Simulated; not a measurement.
The system is Mn2FeSe3.

```
CELL_PARAMETERS angstrom
3.52575 0.00000 0.00000
-1.76287 3.05339 0.00000
0.00000 0.00000 8.56452
ATOMIC_POSITIONS crystal
Se 0.00000 0.00000 0.50000
Se 0.66667 0.33333 0.83940
Se 0.33333 0.66667 0.16060
Fe 0.00000 0.00000 0.00000
Mn 0.66667 0.33333 0.33322
Mn 0.33333 0.66667 0.66678
```

The cell comes from a database or a generator and needn't be the stable form of this composition.

Base run:

- Program: an electronic-structure code
- Functional: PBE
- Potentials or basis: built-in PAW
- Cutoff: 420 eV (not typed: the program's choice for these potentials)
- k mesh: 7 × 7 × 3
- Occupations: fermi-dirac, width 0.05 eV
- Spin: collinear spin, ferromagnetic start
- Starting moments: [0.0, 0.0, 0.0, 6.0, 8.0, 8.0] μB
- Fixed moment: 22 μB

Its results: pressure 77.5 GPa; site moments Se +1.14, +0.98; Fe +4.37; Mn +4.73 μB; largest force 0.815 eV/Å.

**Question.** After a change of settings the same cell gave: pressure 13.3 GPa; site moments Se -0.06, -0.09; Fe -2.94; Mn +2.92 μB; largest force 0.881 eV/Å. Which change was it?
A. fixed moment from 22 μB to 2.8 μB; moments at the start from [0.0, 0.0, 0.0, 6.0, 8.0, 8.0] to [0.0, 0.0, 0.0, 0.76, 1.02, 1.02]
B. fixed moment from 22 μB to 8.2 μB; moments at the start from [0.0, 0.0, 0.0, 6.0, 8.0, 8.0] to [0.0, 0.0, 0.0, 2.24, 2.98, 2.98]
C. fixed moment from 22 μB to 11 μB; moments at the start from [0.0, 0.0, 0.0, 6.0, 8.0, 8.0] to [0.0, 0.0, 0.0, 3.0, 4.0, 4.0]
D. fixed moment from 22 μB to 16.5 μB; moments at the start from [0.0, 0.0, 0.0, 6.0, 8.0, 8.0] to [0.0, 0.0, 0.0, 4.5, 6.0, 6.0]

**Answer.** A.

Caveats: the total moment is fixed, so each spin has its own Fermi level; only a ferromagnetic start was run, and an antiferromagnetic order may lie lower in energy; the thresholds are loose for stress; the pressure on the cell as given is tens of GPa (some runs); the starting moments weren't kept (some runs).

Time and hardware: 7 timed runs behind this (PBE single point; inputs of 6 atoms) needed 8.8 to 14 s of wall time each (median 10 s), on 2 threads of Arm Neoverse V2. Launch command: `dft run input.yaml --threads 2 --pin off --max-ram 5632MiB --backend cpu --events-out ev --progress --plain --runs-dir out`. The hosts were shared, so the times are rough. The program was a development build.
